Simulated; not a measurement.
# TiRu: the cost of one run

Program: an electronic-structure code. Level of theory: DFT PBEsol, scalar-relativistic, plane waves, PAW. These are calculated values, not measurements.

4 further runs of the same task are left out: 2 that didn't finish, 2 set aside as unsound or not needed.

**1. The starting structure**

It takes space group Pm-3m (No. 221, cubic). Conventional cell: a = 3.046 Å, b = 3.046 Å, c = 3.046 Å, α = 90.00°, β = 90.00°, γ = 90.00°. Around Ti (site symmetry m-3m) lie 8 Ru at 2.64 Å. Around Ru (site symmetry m-3m) lie 8 Ti at 2.64 Å.

Structure file:

```
CELL_PARAMETERS angstrom
-3.04597 0.00000 0.00000
0.00000 3.04597 3.04597
0.00000 3.04597 -3.04597
ATOMIC_POSITIONS crystal
Ti 0.50000 0.50000 0.00000
Ti 0.50000 0.00000 0.50000
Ru 0.00000 0.00000 0.00000
Ru 0.00000 0.50000 0.50000
```

It is built from the cell relaxed beforehand with the same method (14.13 Å³/atom).

**2. The undisturbed cell**

input.yaml

```yaml
crystal:
  lattice:
    - [-3.0459749843, 0.0, 0.0]
    - [0.0, 3.0459749843, 3.0459749843]
    - [0.0, 3.0459749843, -3.0459749843]
  atoms:
    - { symbol: Ti, position: [0.5, 0.5, 0.0] }
    - { symbol: Ti, position: [0.5, 0.0, 0.5] }
    - { symbol: Ru, position: [0.0, 0.0, 0.0] }
    - { symbol: Ru, position: [0.0, 0.5, 0.5] }
basis:
  ecutwfc: 420
kpoints:
  mp_grid: { grid: [12, 8, 8] }
hamiltonian:
  xc: pbesol
scf:
  occupations: { method: gaussian, width: 0.15 }
output:
  forces: true
  stress: true
  eigenvalues: true
  write_density: true
  write_potential: true
  elf: true
  volumetric_format: npy
```

On the command line:

```console
dft run input.yaml --threads 2 --pin off --max-ram 5120MiB --backend cpu --events-out ev --progress --plain --runs-dir out
```

**Question.** How long does this run take on 2 threads of AMD EPYC 9R45 (Zen 5), shared host, and how much memory does it need?

About 2.1 s, with a peak of 0.52 GiB.
